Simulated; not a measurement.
Molecular dynamics of K₄Ti₄F₁₅

Input:

```yaml
accuracy: low
crystal:
  lattice:
    - [6.461108, -4.236255, 0.0]
    - [6.461108, 4.236255, 0.0]
    - [-2.497616, 0.0, 7.770554]
  atoms:
    - { symbol: K, position: [0.6889075, 0.6889075, 0.3417994] }
    - { symbol: K, position: [0.3110925, 0.3110925, 0.1582006] }
    - { symbol: Ti, position: [0.1937956, 0.8062044, 0.0] }
    - { symbol: Ti, position: [0.8062044, 0.1937956, 0.0] }
    - { symbol: F, position: [0.1899684, 0.5514247, 0.4370927] }
    - { symbol: F, position: [0.5514247, 0.1899684, 0.4370927] }
    - { symbol: F, position: [0.205696, 0.794304, 0.25] }
    - { symbol: F, position: [0.794304, 0.205696, 0.25] }
    - { symbol: F, position: [0.4485753, 0.8100316, 0.0629073] }
    - { symbol: F, position: [0.8100316, 0.4485753, 0.0629073] }
    - { symbol: F, position: [0.8982749, 0.8982749, 0.4509416] }
    - { symbol: K, position: [0.6889075, 0.6889075, 0.8417994] }
    - { symbol: K, position: [0.3110925, 0.3110925, 0.6582006] }
    - { symbol: Ti, position: [0.1937956, 0.8062044, 0.5] }
    - { symbol: Ti, position: [0.8062044, 0.1937956, 0.5] }
    - { symbol: F, position: [0.1017251, 0.1017251, 0.5490584] }
    - { symbol: F, position: [0.1899684, 0.5514247, 0.9370927] }
    - { symbol: F, position: [0.5514247, 0.1899684, 0.9370927] }
    - { symbol: F, position: [0.205696, 0.794304, 0.75] }
    - { symbol: F, position: [0.794304, 0.205696, 0.75] }
    - { symbol: F, position: [0.4485753, 0.8100316, 0.5629073] }
    - { symbol: F, position: [0.8100316, 0.4485753, 0.5629073] }
    - { symbol: F, position: [0.8982749, 0.8982749, 0.9509416] }
basis:
  ecutwfc: 420.0
kpoints:
  mp_grid: { grid: [1, 1, 1] }
hamiltonian:
  xc: pbe
  dispersion: d3bj
scf:
  occupations: { method: fermi_dirac, width: 0.05 }
  lower_state_search: "off"
md:
  timestep: 2
  n_steps: 120
  ensemble: nvt_nose_hoover
  temperature: 500.0
  initial_velocities: maxwell_boltzmann
  seed: 580583
  nose_hoover: { tau: 100.0, chain_length: 5 }
```

Launched with:

```bash
$ dft run input.yaml --threads 1 --pin off --max-ram 3072MiB --backend cpu --events-out ev --progress --plain --runs-dir out
```

It starts from an unrelaxed structure (largest force component 0.76 eV/Å).

Output, in part (step lines):

```
md step     0: t =     0.00 fs  T =   500.0 K  F+E_penalty+E_count = -28306.42067769 eV  E_kin = 1.421860 eV  conserved = -28304.99881770 eV  (12 SCF iters)
[... lines left out ...]
```

The steps, from the saved trajectory:

| time (fs) | T (K) | potential energy less start (eV) | conserved less start (meV/atom) |
| --- | --- | --- | --- |
| 0.0 | 500 | 0.000 | 0.00 |
| 8.0 | 423 | 0.220 | 0.05 |
| 16.0 | 313 | 0.536 | 0.11 |
| 24.0 | 271 | 0.663 | 0.09 |
| 32.0 | 269 | 0.675 | 0.07 |
| 40.0 | 270 | 0.688 | 0.08 |
| 48.0 | 293 | 0.644 | 0.09 |
| 56.0 | 352 | 0.503 | 0.07 |
| 64.0 | 414 | 0.367 | 0.05 |
| 72.0 | 436 | 0.350 | 0.09 |
| 80.0 | 476 | 0.285 | 0.08 |
| 88.0 | 519 | 0.216 | 0.01 |
| 96.0 | 448 | 0.466 | 0.06 |
| 104.0 | 336 | 0.826 | 0.14 |
| 112.0 | 325 | 0.886 | 0.12 |
| 120.0 | 402 | 0.700 | 0.07 |
| 128.0 | 458 | 0.581 | 0.04 |
| 136.0 | 444 | 0.658 | 0.10 |
| 144.0 | 440 | 0.700 | 0.09 |
| 152.0 | 422 | 0.776 | 0.07 |
| 160.0 | 356 | 0.986 | 0.12 |
| 168.0 | 337 | 1.059 | 0.17 |
| 176.0 | 440 | 0.784 | 0.09 |
| 184.0 | 537 | 0.532 | 0.03 |
| 192.0 | 515 | 0.621 | 0.10 |
| 200.0 | 509 | 0.657 | 0.17 |
| 208.0 | 620 | 0.357 | 0.04 |
| 216.0 | 640 | 0.315 | 0.03 |
| 224.0 | 517 | 0.672 | 0.10 |
| 232.0 | 387 | 1.048 | 0.16 |
| 240.0 | 361 | 1.127 | 0.13 |

All steps were run. The conserved energy stayed within 0.18 meV per atom of its start (net change 0.13 meV per atom), so the integration is sound. A run of 0.24 ps of so small a system gives no equilibrium averages. Limits of this set-up: coarse k mesh, odd electron count without spin, low accuracy level.

Mean squared displacements from the first frame to the last, about the centre of mass: K 0.14 Å², Ti 0.06 Å², F 0.17 Å².

Last frame:

```xyz
23
Lattice="6.4611 -4.2363 0.0000 6.4611 4.2363 0.0000 -2.4976 0.0000 7.7706" Properties=species:S:1:pos:R:3
K 7.723 -0.061 2.459
K 3.813 0.094 1.413
Ti 6.406 2.821 -0.062
Ti 6.670 -2.939 0.102
F 3.572 1.708 3.255
F 3.982 -1.156 3.533
F 6.065 2.807 1.902
F 6.177 -2.622 2.038
F 7.858 1.667 0.265
F 8.128 -2.069 0.590
F 10.476 -0.017 3.538
K 6.441 -0.269 6.391
K 2.382 0.316 5.128
Ti 5.141 2.618 3.878
Ti 5.301 -2.548 3.941
F -0.338 -0.077 4.593
F 2.108 2.065 7.297
F 3.008 -1.450 7.455
F 4.531 2.363 5.727
F 4.649 -2.717 5.738
F 6.435 1.165 4.299
F 7.070 -1.828 4.385
F 9.065 0.118 7.257
```

Time of the run: 6.2 min on 1 CPU thread of a shared host.
